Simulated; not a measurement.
# Hf: stress in a strained cell

Hf is deformed so: equal xx and yy strain of -2 %. What stress and forces result, by LAPW, PAW and all-electron datasets made for the crystal?

Program: an electronic-structure code. Level of theory: DFT PBEsol, scalar-relativistic. These are calculated values, not measurements.

## 1. The structure to begin with

The structure is cubic, space group Im-3m (No. 229). The conventional cell has a = 3.610 Å, b = 3.610 Å, c = 3.610 Å, α = 90.00°, β = 90.00°, γ = 90.00°. Around Hf (site symmetry m-3m) lie 8 Hf at 3.13 Å.

Coordinates:

```
CELL_PARAMETERS angstrom
-1.80500 1.80500 1.80500
1.80500 -1.80500 1.80500
1.80500 1.80500 -1.80500
ATOMIC_POSITIONS crystal
Hf 0.00000 0.00000 0.00000
```

## 2. After the deformation

Space group Im-3m before, I4/mmm after.

## 3. All-electron LAPW

The input, input.yaml:

```yaml
crystal:
  lattice:
    - [-1.7689, 1.7689, 1.805]
    - [1.7689, -1.7689, 1.805]
    - [1.7689, 1.7689, -1.805]
  atoms:
    - { symbol: Hf, position: [0.0, 0.0, 0.0] }
kpoints:
  mp_grid: { grid: [14, 14, 14] }
  band_path:
    path:
      - [0.0, 0.0, 0.0]
      - [0.0, 0.0, 0.5]
      - [0.25, 0.25, 0.25]
      - [0.0, 0.5, 0.0]
      - [0.0, 0.0, 0.0]
      - [0.5, 0.5, -0.5]
      - [0.4901, 0.5099, -0.4901]
      - [-0.4901, 0.4901, 0.4901]
      - [0.0, 0.0, 0.0]
    npoints: 5
scf:
  occupations: { method: fermi_dirac, width: 0.05 }
hamiltonian:
  xc: pbesol
  pseudopotentials: { kind: all_electron, lapw: { basis_error: 0.0005 } }
output:
  forces: true
  stress: true
  eigenvalues: true
```

Run with:

```sh
dft run input.yaml --threads 1 --pin off --max-ram 3072MiB --backend cpu --events-out ev --progress --plain --runs-dir out
```

The log of the run:

```text
LAPW: plane waves up to 7.921 Å⁻¹, error target 5.0e-4 eV per atom; small_component_spin mean_spin; Hf in spheres of 1.542 Å, 36 of its electrons in bands, Dirac shells []
Engine: dft
Pseudopotentials: kind: all_electron
Pseudopotential: Hf, LAPW, valence charge 36, Koelling and Harmon's equation, gaussian nucleus
Functional definition: PBEsol
  exchange = pbesol_x
  correlation = pbesol_c
Crystal: 1 atoms, lattice volume = 22.591 Å³
Basis set: ecut = 239.05443134126403 eV, 193 PW (Γ), exchange–correlation at level 2
Bands: 22, of which v1, the nominal top of the filled ones, is band 18 counted from 1 (17 counted from 0)
Symmetry: 16 space group operations
Space group: I4/mmm (ITA 139), of the structure as read, at distance tolerance 2.8e-5 Å
k-points: 244 of 2744
Non-local potential: Hf, projectors of the file, none
Initial density: superposition of atomic densities (chi_scale 0.1, normalization cell)
Initial wavefunctions: plane waves of lowest kinetic energy (no species holds an atomic orbital)
Functional: x = pbesol(κ = 0.804, μ = 0.12345679012345678), c = pbesol(β = 0.046)
iter 1 solved again at ethr=2.11e-4 eV; its pass at ethr=1.00e-1 eV (dr2=7.61e-2 eV) is discarded
SCF iter   1: F=—  HF=-410126.863584 eV  |F-HF|=—  |Δ(HF+E_count)|=         —  Δρ=1.96e-2  dr2=7.65e-2  ethr=2.11e-4  ⟨swp⟩=2.8  Hψ=34140  notcnv=0
preconditioner: auto → Kerker (q_TF=auto, 2.949 Å⁻¹)  [metal: Δε(μ)=0.005 eV  Ē_g=17.812 eV  σ=0.050 eV  W_gap=0.03  n_scr=12 (ndim 8)  ℏωp=38.3 eV  f_vac=0.000  D(μ)=1.92/eV (n_scr^D=18)]
SCF iter   2: F=—  HF=-410126.770203 eV  |F-HF|=—  |Δ(HF+E_count)|=   9.34e-2  Δρ=1.06e-2  dr2=2.60e-2  ethr=2.11e-4  ⟨swp⟩=2.0  Hψ=17080  notcnv=0
SCF iter   3: F=—  HF=-410126.755603 eV  |F-HF|=—  |Δ(HF+E_count)|=   1.46e-2  Δρ=7.89e-3  dr2=1.56e-2  ethr=7.21e-5  ⟨swp⟩=2.0  Hψ=16195  notcnv=0
SCF iter   4: F=—  HF=-410126.748964 eV  |F-HF|=—  |Δ(HF+E_count)|=   6.64e-3  Δρ=4.36e-3  dr2=5.54e-3  ethr=4.33e-5  ⟨swp⟩=2.0  Hψ=16163  notcnv=0
iter 5 solved again at ethr=1.09e-6 eV; its pass at ethr=1.54e-5 eV (dr2=3.93e-4 eV) is discarded
SCF iter   5: F=—  HF=-410126.749271 eV  |F-HF|=—  |Δ(HF+E_count)|=   3.07e-4  Δρ=1.13e-3  dr2=3.93e-4  ethr=1.09e-6  ⟨swp⟩=2.0  Hψ=26866  notcnv=0
SCF iter   6: F=—  HF=-410126.749303 eV  |F-HF|=—  |Δ(HF+E_count)|=   3.22e-5  Δρ=3.12e-4  dr2=1.66e-5  ethr=1.09e-6  ⟨swp⟩=2.0  Hψ=16196  notcnv=0
SCF iter   7: F=—  HF=-410126.749303 eV  |F-HF|=—  |Δ(HF+E_count)|=   5.04e-7  Δρ=5.70e-5  dr2=5.76e-7  ethr=4.62e-8  ⟨swp⟩=2.0  Hψ=16197  notcnv=0
SCF iter   8: F=-410126.749303 eV  HF=-410126.749303 eV  |F-HF|=4.02e-9  |Δ(HF+E_count)|=   3.61e-8  Δρ=9.13e-6  dr2=1.06e-8  ethr=1.60e-9  ⟨swp⟩=2.0  Hψ=16197  notcnv=0
SCF 1 converged in 8 iterations: F = -410126.749303 eV  dr2 = 1.06e-8
NSCF: frozen V_eff on 41 k-points
SCF converged after 8 iterations
Free energy (F): -410126.749303 eV
Harris-Foulkes:  -410126.749303 eV  (|F-HF|=4.02e-9)
Internal energy: -410126.732715 eV  (E = F + TS)
E sigma→0 (E₀):  -410126.741009 eV
Entropy (-TS):   -0.016588 eV (-16.588 meV/atom)
Fermi energy:    19.491427 eV
--- Per-component energies (eV) ---
  E_band       = -1777.435017
  E_kinetic    = 456299.639492
  E_xc         = -8290.359840
  E_electrostatic = -858136.012367  (all electrons and nuclei)
  E_smearing   = -0.016588  (= −TS)
  E_closure    = 0.000000  (closes the sum)
  E_atoms      = -410119.037880  (free atoms, spherical and without spin; not in F)
  Σ components = -410126.749303   (vs F -410126.749303, Δ=0.00e0)
  Basis errors (estimates in eV, not in F): energy 1.2e-4 per atom: plane waves 1.1e-4 (5.6e-5 summed), levels above the bands 4.9e-66, relativity 1.8e-8, radial functions 6.9e-6, core shells 2.8e-7; eigenvalues (radial functions only) 4.4e-7; not estimated: angular momenta, meshes, grids; target (lapw.basis_error) 5.0e-4; muffin-tin radii Hf 1.542 Å
--- Forces (eV/Å), atoms counted from 1 ---
  atom   1  Hf    -0.00000000     0.00000000     0.00000000
  max |Σ_I F_I| component: 2.22e-31 eV/Å
--- Stress (GPa, compression-positive) ---
       -6.071544       0.000000       0.000000
        0.000000      -6.071544       0.000000
        0.000000       0.000000      -5.108106
  P = ⅓ Tr σ = -5.7504 GPa (-57.504 kbar)
--- Band table (eV; the first three rows and the last of 244) ---
  k-point 0: bands = ["-181.2838", "-181.2833", "-181.2831", "-181.2815", "-181.2815", "-42.0363", "-10.3089", "-10.3089", "-10.3085", "7.9883", "7.9893", "7.9893", "8.0570", "8.0607", "8.0607", "8.0892", "12.5006", "20.9259", "20.9259", "21.1426", "23.6058", "23.9085"]
  k-point 1: bands = ["-181.2838", "-181.2833", "-181.2831", "-181.2815", "-181.2815", "-42.0331", "-10.3510", "-10.3222", "-10.3095", "7.9906", "7.9909", "7.9918", "8.0562", "8.0582", "8.0596", "8.0858", "12.6898", "20.7900", "21.0841", "21.1132", "23.6153", "23.7008"]
  k-point 2: bands = ["-181.2838", "-181.2833", "-181.2831", "-181.2815", "-181.2815", "-42.0240", "-10.4674", "-10.3603", "-10.3112", "7.9938", "7.9983", "7.9989", "8.0516", "8.0529", "8.0570", "8.0779", "13.2318", "20.4364", "20.8309", "21.6660", "23.3821", "23.6597"]
  k-point 243: bands = ["-181.2838", "-181.2833", "-181.2831", "-181.2815", "-181.2815", "-41.9218", "-10.8906", "-10.8588", "-10.8588", "7.9723", "8.0193", "8.0193", "8.0202", "8.0673", "8.0673", "8.0692", "16.9439", "17.0000", "26.1531", "26.2243", "26.2243", "26.3436"]
```

Wall time 15 s (1 thread of Intel Xeon 6975P-C (Granite Rapids), shared host); peak memory 0.49 GiB.

This run gives: pressure -5.75 GPa; no gap.

## 4. PAW with frozen cores

The input, input.yaml:

```yaml
crystal:
  lattice:
    - [-1.7689, 1.7689, 1.805]
    - [1.7689, -1.7689, 1.805]
    - [1.7689, 1.7689, -1.805]
  atoms:
    - { symbol: Hf, position: [0.0, 0.0, 0.0] }
kpoints:
  mp_grid: { grid: [14, 14, 14] }
scf:
  occupations: { method: fermi_dirac, width: 0.05 }
hamiltonian:
  xc: pbesol
  pseudopotentials: { kind: paw }
output:
  forces: true
  stress: true
  eigenvalues: true
  efg: { contact_densities: true }
  write_density: true
  write_potential: true
  elf: true
  volumetric_format: npy
```

Run with:

```sh
dft run input.yaml --threads 1 --pin off --max-ram 3072MiB --backend cpu --events-out ev --progress --plain --runs-dir out
```

The log of the run:

```text
Hf: output.efg is read without spin–orbit coupling, which moves field gradients at and beside such atoms by some per cent and up to a factor of two; PAW files take it under magnetization.noncollinear and magnetization.spin_orbit
[... 1 set-up line as earlier in the session ...]
Pseudopotentials: kind: paw
Pseudopotential: Hf, paw, valence charge 26, recommended cutoff 420 eV (normal)
[... 3 set-up lines as earlier in the session ...]
Crystal: 1 atoms, lattice volume = 22.591 Å³
Basis set: ecut = 420 eV, 431 PW (Γ), exchange–correlation on 48×48×48 points (8 copies of the dense FFT grid, shifted against one another)
Bands: 17, of which v1, the nominal top of the filled ones, is band 13 counted from 1 (12 counted from 0)
[... 2 set-up lines as earlier in the session ...]
k-points: 244 of 2744
Non-local potential: Hf, projectors of the file, l = 0: 3, l = 1: 2, l = 2: 2, l = 3: 3
PAW form: soft (Blöchl's): semilocal exchange-correlation on the pseudo side does not see the compensation charge
PAW frozen core: Hf, regenerated for the run's functional, and the local potential with it (the file was generated under x = pbe(κ = 0.804, μ = 0.2195149727645171), c = pbe(β = 0.06672455060314922))
PAW one-centre angular grid: Hf, 590 points (default); XC on 64 Gauss nodes
Initial density: superposition of atomic densities (neutral atoms: chi_scale 0, normalization atom), corrected by the library's trained network
Initial wavefunctions: pseudopotential atomic-orbital guess
[... 1 set-up line as earlier in the session ...]
SCF iter   1: F=—  HF=-15597.842912 eV  |F-HF|=—  |Δ(HF+E_count)|=         —  Δρ=3.23e-3  dr2=1.38e-3  ethr=1.77e-3  ⟨swp⟩=5.1  Hψ=17637  notcnv=0
preconditioner: auto → Kerker (q_TF=auto, 2.793 Å⁻¹)  [metal: Δε(μ)=0.009 eV  Ē_g=18.396 eV  σ=0.050 eV  W_gap=0.04  n_scr=12 (ndim 8)  ℏωp=38.3 eV  f_vac=0.000  D(μ)=2.05/eV (n_scr^D=18)]
SCF iter   2: F=—  HF=-15597.842740 eV  |F-HF|=—  |Δ(HF+E_count)|=   1.72e-4  Δρ=1.92e-3  dr2=5.35e-4  ethr=5.30e-6  ⟨swp⟩=2.7  Hψ=8983  notcnv=0
SCF iter   3: F=—  HF=-15597.842769 eV  |F-HF|=—  |Δ(HF+E_count)|=   2.89e-5  Δρ=6.79e-4  dr2=6.80e-5  ethr=2.06e-6  ⟨swp⟩=2.0  Hψ=5860  notcnv=0
SCF iter   4: F=—  HF=-15597.842704 eV  |F-HF|=—  |Δ(HF+E_count)|=   6.46e-5  Δρ=2.05e-4  dr2=6.35e-6  ethr=2.62e-7  ⟨swp⟩=2.2  Hψ=7385  notcnv=0
SCF iter   5: F=—  HF=-15597.842706 eV  |F-HF|=—  |Δ(HF+E_count)|=   1.25e-6  Δρ=3.11e-5  dr2=2.13e-7  ethr=2.44e-8  ⟨swp⟩=2.0  Hψ=6187  notcnv=0
SCF iter   6: F=-15597.842705 eV  HF=-15597.842705 eV  |F-HF|=2.71e-9  |Δ(HF+E_count)|=   2.87e-7  Δρ=7.17e-6  dr2=5.65e-9  ethr=3.85e-10  ⟨swp⟩=10.1  Hψ=31992  notcnv=0
SCF 1 converged in 6 iterations: F = -15597.842705 eV  dr2 = 5.65e-9
  Residual-converged pass: ⟨swp⟩=1.0  Hψ=5136  notcnv=0  max |occ|·‖R‖ = 7.1e-9 eV (tolerance 1.0e-8 eV)  dr2=5.65e-9  dr2_onsite=6.47e-8  max |Δocc| = 2.6e-10
SCF converged after 6 iterations
Free energy (F): -15597.842705 eV
Harris-Foulkes:  -15597.842705 eV  (|F-HF|=2.71e-9)
Internal energy: -15597.826121 eV  (E = F + TS)
E sigma→0 (E₀):  -15597.834413 eV
Entropy (-TS):   -0.016585 eV (-16.585 meV/atom)
Fermi energy:    19.176291 eV
--- Per-component energies (eV) ---
  E_band       = 27.318674
  E_kinetic    = 424.211620
  E_local      = -5101.883996  (includes V_loc(G=0)·N_el)
  E_nonlocal   = -1238.907338
  E_hartree    = 2394.922695
  E_xc         = -297.393313
  E_vxc        = -265.517075  (∫ρ·V_xc dr)
  E_paw        = -6807.036685  (= ΣΔE_a)
  E_vpaw       = 1419.572711  (= ΣTr[D̂ρ^β])
  E_aug_tail   = -0.000001  (compensation charges beyond the density's cutoff)
  E_ewald      = -4972.990195
  E_core_change = 1.251092  (= ΣΔE_core)
  E_smearing   = -0.016585  (= −TS)
  E_closure    = 0.000000  (closes the sum)
  Σ components = -15597.842705   (vs F -15597.842705, Δ=0.00e0)
--- Forces (eV/Å), atoms counted from 1 ---
  atom   1  Hf     0.00000000     0.00000000    -0.00000000
  max |Σ_I F_I| component: 1.58e-30 eV/Å
--- Stress (GPa, compression-positive) ---
       -6.094497       0.000000       0.000000
        0.000000      -6.094497       0.000000
        0.000000       0.000000      -5.129606
  P = ⅓ Tr σ = -5.7729 GPa (-57.729 kbar)
--- PAW observables at the nuclei: V_zz in 10²¹ V/m², potentials from the cell's mean, atoms counted from 1 ---
  atom   1  Hf V_zz =    +0.004269   η = 0.0000   by run symmetry: allowed
            electrostatic potential = -14183.249140 V   contact ρ = 7519135.611285 e/Å³
--- Band table (eV; the first three rows and the last of 244) ---
  k-point 0: bands = ["-42.3471", "-10.6230", "-10.6230", "-10.6226", "7.6806", "7.6816", "7.6816", "7.7495", "7.7531", "7.7531", "7.7814", "12.1864", "20.6112", "20.6112", "20.8280", "23.2915", "23.5942"]
  k-point 1: bands = ["-42.3438", "-10.6651", "-10.6363", "-10.6236", "7.6828", "7.6832", "7.6841", "7.7487", "7.7507", "7.7521", "7.7780", "12.3756", "20.4752", "20.7693", "20.7984", "23.3008", "23.3861"]
  k-point 2: bands = ["-42.3347", "-10.7815", "-10.6744", "-10.6253", "7.6861", "7.6906", "7.6912", "7.7441", "7.7454", "7.7495", "7.7701", "12.9176", "20.1213", "20.5156", "21.3509", "23.0672", "23.3447"]
  k-point 243: bands = ["-42.2325", "-11.2047", "-11.1730", "-11.1730", "7.6644", "7.7117", "7.7117", "7.7126", "7.7597", "7.7597", "7.7615", "16.6290", "16.6851", "25.8384", "25.9097", "25.9097", "26.0262"]
```

Wall time 4.3 s (1 thread of Intel Xeon 6975P-C (Granite Rapids), shared host); peak memory 0.46 GiB.

In short: pressure -5.77 GPa; no gap.

The fields are shown in the conventional cell of this run's space group, carried over from its grid by interpolation.

Density in a lattice plane of the grid's cell (edges 3.54 and 3.61 Å, at 0.000 of the third edge), which holds Hf.

Ten even steps from ' ' (0.16 e/Å³) to '@' (35.56 e/Å³):
```
%%##++--..                              ..--++##
++==--::..                              ..::--==
::::....                                  ....::
....                                          ..
                                                
                                                
                                                
                                                
                                                
                                                
                                                
                                                
                                                
                                                
                                                
....                                          ..
::::....                                  ....::
++==--::..                              ..::--==
%%##++--..                              ..--++##
@@%%**==::..                          ..::==**%%
```
Columns run along the first of these edges and rows up along the second, over one cell in 24 and 20 even steps from the bottom left corner. Atoms in the plane (fractional): Hf at (0.00, 0.00).

ELF in the same plane.

Ten even steps from '0' (0.14) to '9' (0.84):
```
999996310023432001369999
999985200124442100258999
998763100134543100136789
776431001345654310013467
332210012456665421001223
000000124455655442100000
000012345555555554321000
112234455555455555443221
334455555544444555555443
445556655544444555665554
334455555544444555555443
112234455555455555443221
000012345555555554321000
000000124455655442100000
332210012456665421001223
776431001345654310013467
998763100134543100136789
999985200124442100258999
999996310023432001369999
899997410013431001479999
```
Columns run along the first of these edges and rows up along the second, over one cell in 24 and 20 even steps from the bottom left corner. Atoms in the plane (fractional): Hf at (0.00, 0.00).

Both are smooth fields of the valence electrons: close to the nuclei they are not physical.

The highest ELF values outside the cores: 0.58 between the atoms, 1.9 Å from Hf.

(Continued in part 2 of 2.)
